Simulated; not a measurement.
Nudged elastic band run: NaMg₈O₈, charge +1

The input (input.yaml):

```yaml
crystal:
  lattice:
    - [0.0, 4.211, 4.211]
    - [4.211, 0.0, 4.211]
    - [4.211, 4.211, 0.0]
  atoms:
    - { symbol: Mg, position: [0.01477932, 0.01485058, -0.04434433] }
    - { symbol: O, position: [0.24976137, 0.24984729, 0.25070829] }
    - { symbol: Mg, position: [0.01471856, 0.01480852, 0.51394035] }
    - { symbol: O, position: [0.24977684, 0.24987042, 0.74893321] }
    - { symbol: Mg, position: [-0.00535039, 0.50214388, 0.00122423] }
    - { symbol: O, position: [0.26927136, 0.74395531, 0.24298245] }
    - { symbol: Mg, position: [0.01471599, 0.45673744, 0.5139151] }
    - { symbol: O, position: [0.24979383, 0.7515758, 0.74892418] }
    - { symbol: Mg, position: [0.5020575, -0.00526421, 0.0012266] }
    - { symbol: O, position: [0.74385275, 0.26938927, 0.24298354] }
    - { symbol: Mg, position: [0.45663077, 0.01480816, 0.51392743] }
    - { symbol: O, position: [0.75149455, 0.24987909, 0.74892847] }
    - { symbol: Mg, position: [0.50206224, 0.50214643, 0.00122151] }
    - { symbol: O, position: [0.74388555, 0.74397167, 0.24298021] }
    - { symbol: Mg, position: [0.50205562, 0.5021465, 0.49382687] }
    - { symbol: O, position: [0.74393225, 0.74402874, 0.7681977] }
    - { symbol: Na, position: [0.87527729, 0.87540262, 0.37415828] }
total_charge: 1
basis:
  ecutwfc: 420.0
kpoints:
  mp_grid: { grid: [2, 2, 2] }
hamiltonian:
  xc: lda
  pseudopotentials: { kind: paw, paw: { folder: soft_1 } }
scf:
  occupations: { method: gaussian, width: 0.05 }
  lower_state_search: "off"
neb:
  images: 7
  f_tol: 0.05
  initial_path: linear
  max_iterations: 35
  spring: { min: 2.0, max: 10.0 }
  final_atoms:
    - { symbol: Mg, position: [-0.00287358, -0.00113045, -0.00162171] }
    - { symbol: O, position: [0.24942013, 0.25118961, 0.25071392] }
    - { symbol: Mg, position: [-0.00288471, -0.00112167, 0.50590304] }
    - { symbol: O, position: [0.24942635, 0.25118115, 0.74895376] }
    - { symbol: Mg, position: [-0.00289981, 0.50638812, -0.00160163] }
    - { symbol: O, position: [0.24942567, 0.74944243, 0.25070037] }
    - { symbol: Mg, position: [0.0426236, 0.48621128, 0.48572532] }
    - { symbol: O, position: [0.22999782, 0.75706323, 0.75660033] }
    - { symbol: Mg, position: [0.50462462, -0.00113179, -0.00161191] }
    - { symbol: O, position: [0.74767805, 0.2512075, 0.25070232] }
    - { symbol: Mg, position: [0.48446749, 0.04440098, 0.48569844] }
    - { symbol: O, position: [0.75531127, 0.23176997, 0.75660528] }
    - { symbol: Mg, position: [0.48443256, 0.48619546, 0.0439264] }
    - { symbol: O, position: [0.75530636, 0.75709574, 0.23130026] }
    - { symbol: Mg, position: [0.48441394, 0.48620922, 0.48572859] }
    - { symbol: O, position: [0.75531491, 0.75708308, 0.75657943] }
    - { symbol: Na, position: [0.62397048, 0.62574347, 0.62528157] }
  order_check: true
```

Command:

```bash
$ dft run input.yaml --threads 1 --pin off --max-ram 3072MiB --backend cpu --events-out ev --progress --plain --runs-dir out
```

Output, in part (warnings, iteration lines):

```
NEB end point (image 0): max|allowed force component| = 2.762e-3 eV/Å (the criterion of neb.relax_end_points is 1.000e-2)
NEB iter   1: max|band force component| = 8.495e0 eV/Å  barrier→ = 5.8444 eV  barrier← = 5.8444 eV  Δτ_max = 0.1137 Å  (85 SCF iters)
NEB iter   2: max|band force component| = 4.350e0 eV/Å  barrier→ = 3.2622 eV  barrier← = 3.2622 eV  Δτ_max = 0.1838 Å  (56 SCF iters)
NEB iter   3: max|band force component| = 1.770e0 eV/Å  barrier→ = 1.3578 eV  barrier← = 1.3578 eV  Δτ_max = 0.1755 Å  (52 SCF iters)
NEB iter   4: max|band force component| = 2.293e0 eV/Å  barrier→ = 2.1335 eV  barrier← = 2.1335 eV  Δτ_max = 0.0897 Å  (53 SCF iters)
NEB iter   5: max|band force component| = 1.027e0 eV/Å  barrier→ = 1.1789 eV  barrier← = 1.1789 eV  Δτ_max = 0.0600 Å  (48 SCF iters)
NEB iter   6: max|band force component| = 3.608e-1 eV/Å  barrier→ = 1.1107 eV  barrier← = 1.1107 eV  CI = image 4  Δτ_max = 0.0250 Å  (47 SCF iters)
NEB iter   7: max|band force component| = 1.093e-1 eV/Å  barrier→ = 1.1106 eV  barrier← = 1.1106 eV  CI = image 4  Δτ_max = 0.0090 Å  (42 SCF iters)
NEB iter   8: max|band force component| = 3.838e-2 eV/Å  barrier→ = 1.1106 eV  barrier← = 1.1106 eV  CI = image 4  CI's point: of higher order  Δτ_max = 0.2000 Å  (217 SCF iters)
[... lines left out ...]
NEB iter  20: max|band force component| = 1.018e-1 eV/Å  barrier→ = 0.9623 eV  barrier← = 0.9623 eV  CI = image 4  Δτ_max = 0.0167 Å  (42 SCF iters)
```

The run converged. The band force fell under the threshold earlier too, but the program's further tests of the path sent the band on. By the program's own check the climbing image is a first-order saddle point (lowest curvatures found: -1.10 and 0.77 eV/Å²). Limits of this set-up: coarse k mesh, PAW files made for another functional, charged cell in a uniform background, uncorrected.

Final band (atoms are numbered from 1 in the order of the input):

```tsv
image	path coordinate (Å)	energy (eV)	O6–Na17 (Å)	O10–Na17 (Å)	O8–Na17 (Å)
0	0.00	0.00	1.92	1.92	3.49
1	0.60	0.34	1.93	2.07	3.29
2	0.96	0.71	1.96	2.31	3.14
3	1.26	0.91	2.02	2.57	3.00
4	1.55	0.96	2.15	2.81	2.81
5	1.83	0.91	2.35	2.99	2.56
6	2.13	0.71	2.63	3.13	2.30
7	2.49	0.34	2.98	3.28	2.07
8	3.08	0.00	3.49	3.49	1.92
```

Time of the run: 17 min on 1 thread of Arm Neoverse V1, with other jobs on the host, peak memory 0.73 GiB.
